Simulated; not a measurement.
# SmO3: from a guess to a relaxed structure, part 4 of 4

The task: take a trial cell of SmO3 to zero force and stress.

DFT PBE, scalar-relativistic, plane waves, PAW; 4f electrons in the core of a trivalent norm-conserving potential. Earlier steps stand in the parts before.

### 6 Second relaxation, mesh chosen anew

input.yaml

```yaml
crystal:
  lattice:
    - [4.4059692, 0.0, 0.0]
    - [0.0, 4.624145285, 0.0]
    - [0.0, 0.0, 7.2276941038]
  atoms:
    - { symbol: Sm, position: [0.0, 0.0, 0.0] }
    - { symbol: O, position: [0.8375339347, 0.5, 0.0] }
    - { symbol: O, position: [0.5, 0.0, 0.0] }
    - { symbol: O, position: [0.1624660653, 0.5, 0.0] }
basis:
  ecutwfc: 690
kpoints:
  mp_grid: { grid: [10, 10, 6] }
hamiltonian:
  xc: pbe
  pseudopotentials:
    kind: paw
    paw: { Sm: "pseudopotentials/pbe/nc/lanthanide_3plus/Sm.nc.paw" }
scf:
  occupations: { method: gaussian, width: 0.1 }
output:
  forces: true
  stress: true
  eigenvalues: true
relax:
  adjacent_minimum: "off"
  f_tol: 0.01
  max_steps: 80
  cell: { stress_tol: 0.05 }
```

Command:

```
> dft run input.yaml --threads 1 --pin off --max-ram 2560MiB --backend cpu --events-out ev --progress --plain --runs-dir out
```

Standard output, shortened:

```text
Warning: RAYON_NUM_THREADS=1 ignored (pool sized by the plan → 1); use --threads N
Sm: read from a norm-conserving record beside PAW files; such a site has no one-centre terms, and under a hybrid no exact exchange with its core (scaled_semilocal), whatever hamiltonian.pseudopotentials.frozen_core_exchange says
[...]
Pseudopotentials: kind: paw
Pseudopotential: Sm, nc, valence charge 11, recommended cutoff 680.284656 eV (normal), <dir>
[...]
--- Relaxed structure (1 steps of the walk, 1 accepted, 1 SCFs on fresh bases) ---
  F+E_penalty+E_count = -2790.27202797 eV   max|allowed force component| = 4.123e-7 eV/Å   (the final SCF, on the basis selected at the relaxed cell)
  cell:  # Å, volume = 147.2559 Å³
    - [4.4059692, 0.0, 0.0]
    - [0.0, 4.624145285, 0.0]
    - [0.0, 0.0, 7.2276941038]
  atoms:
    - { symbol: Sm, position: [0.0, 0.0, 0.0] }
    - { symbol: O, position: [0.8375339347, 0.5, 0.0] }
    - { symbol: O, position: [0.5, 0.0, 0.0] }
    - { symbol: O, position: [0.16246606530000002, 0.5, 0.0] }
```

It took 46 s on 1 thread of AMD EPYC 9R45 (Zen 5), shared host; peak memory 0.94 GiB.

Relaxation path:

| step | E - E(step 1) (eV/cell) | largest force component (eV/Å) | pressure (GPa) | volume (Å³) |
| --- | --- | --- | --- | --- |
| 1 | 0.0000 | 0.0000 | 0.01 | 147.26 |
| 2 | 0.0000 | 0.0000 | 0.01 | 147.26 |

Step 1 is the start. Step 2 repeats the geometry before it on a plane-wave basis chosen anew for that cell, so its energy need not be comparable with the rows above.

|  | before | after | change |
| --- | --- | --- | --- |
| a (Å) | 4.406 | 4.406 | 0.0 % |
| b (Å) | 4.624 | 4.624 | 0.0 % |
| c (Å) | 7.228 | 7.228 | 0.0 % |
| volume (Å³/atom) | 36.81 | 36.81 | 0.0 % |
| shortest distance (Å) | 1.432 | 1.432 | 0.0 % |
| space group (0.01 Å) | Pmmm | Pmmm | same |

Forces and stress were held to the start's 8 operations: a distortion of lower symmetry was not tested.

### 7 Changed: accuracy medium

input.yaml, as its differences from that of step 6:

```diff
@@ -23,8 +23,4 @@
   forces: true
+  eigenvalues: true
   stress: true
-  eigenvalues: true
-relax:
-  adjacent_minimum: "off"
-  f_tol: 0.01
-  max_steps: 80
-  cell: { stress_tol: 0.05 }
+accuracy: medium
```

Command:

```
> dft run input.yaml --threads 1 --pin off --max-ram 2560MiB --backend cpu --events-out ev --progress --plain --runs-dir out
```

Standard output, shortened:

```text
Warning: RAYON_NUM_THREADS=1 ignored (pool sized by the plan → 1); use --threads N
Sm: read from a norm-conserving record beside PAW files; such a site has no one-centre terms, and under a hybrid no exact exchange with its core (scaled_semilocal), whatever hamiltonian.pseudopotentials.frozen_core_exchange says
[...]
[... 2 set-up lines as earlier in the session ...]
[...]
  atom   4  O     -0.00016367     0.00000000     0.00000000
[...]
--- Stress (GPa, compression-positive) ---
        0.003264       0.000000       0.000000
        0.000000       0.001732       0.000000
        0.000000       0.000000       0.035643
  P = ⅓ Tr σ = 0.0135 GPa (0.135 kbar)
--- Band table (eV; the first three rows and the last of 144) ---
  k-point 0: bands = ["-39.7336", "-21.5833", "-19.5176", "-19.3109", "-19.0335", "-15.5356", "-13.6067", "-5.2797", "-4.1202", "-3.7556", "-1.2867", "-0.5995", "-0.1803", "0.2846", "0.3482", "2.0051", "3.8797", "4.7115", "5.6313"]
[...]
```

It took 21 s on 1 thread of AMD EPYC 9R45 (Zen 5), shared host; peak memory 0.88 GiB.

```
    run     ending  energy change  pressure (GPa)  gap (eV)  force (eV/Å)  cycles  time
 step 6  converged              0             0.0      0.00          0.00       -  46 s
variant  converged   0.0 meV/atom             0.0      0.00          0.00      11  21 s
```

The changed keys (accuracy) make no visible difference here (energy 0.0 meV/atom).

### 8 Summary of results

What follows sums up all 4 parts. Changes of volume or cell count from the first structure of part 1.

```
                                                              quantity                                                                      value
                                symmetry at the end (tolerance 0.05 Å)                                                  space group Pmmm (No. 47)
                                                     conventional cell  a = 4.406 Å, b = 4.624 Å, c = 7.228 Å, α = 90.00°, β = 90.00°, γ = 90.00°
                                                                volume                                                              36.81 Å³/atom
energy over the elements (uncorrected; H, N, O, F and Cl as molecules)                                                              -1.28 eV/atom
                                                       gap on the mesh                                                               none (metal)
```

What this shows: The space group Pmmm (No. 47) is kept, and the volume per atom grows by 163.1 % from the first guess. It lies below the elements, which doesn't yet make it stable: competing phases were not computed in this session. No finished test with a distortion of lower symmetry is shown, so the end may be a saddle point. Spin-orbit coupling is left out for Sm. The final runs have no spin polarisation, so no magnetic state was tried and one may lie lower. Layers here are held mostly by dispersion, which this level lacks, so their spacing and the stiffness across them are unreliable there. The lanthanide's 4f electrons sit in the core of its potential, so it is trivalent by construction and shows no f bands or moments.
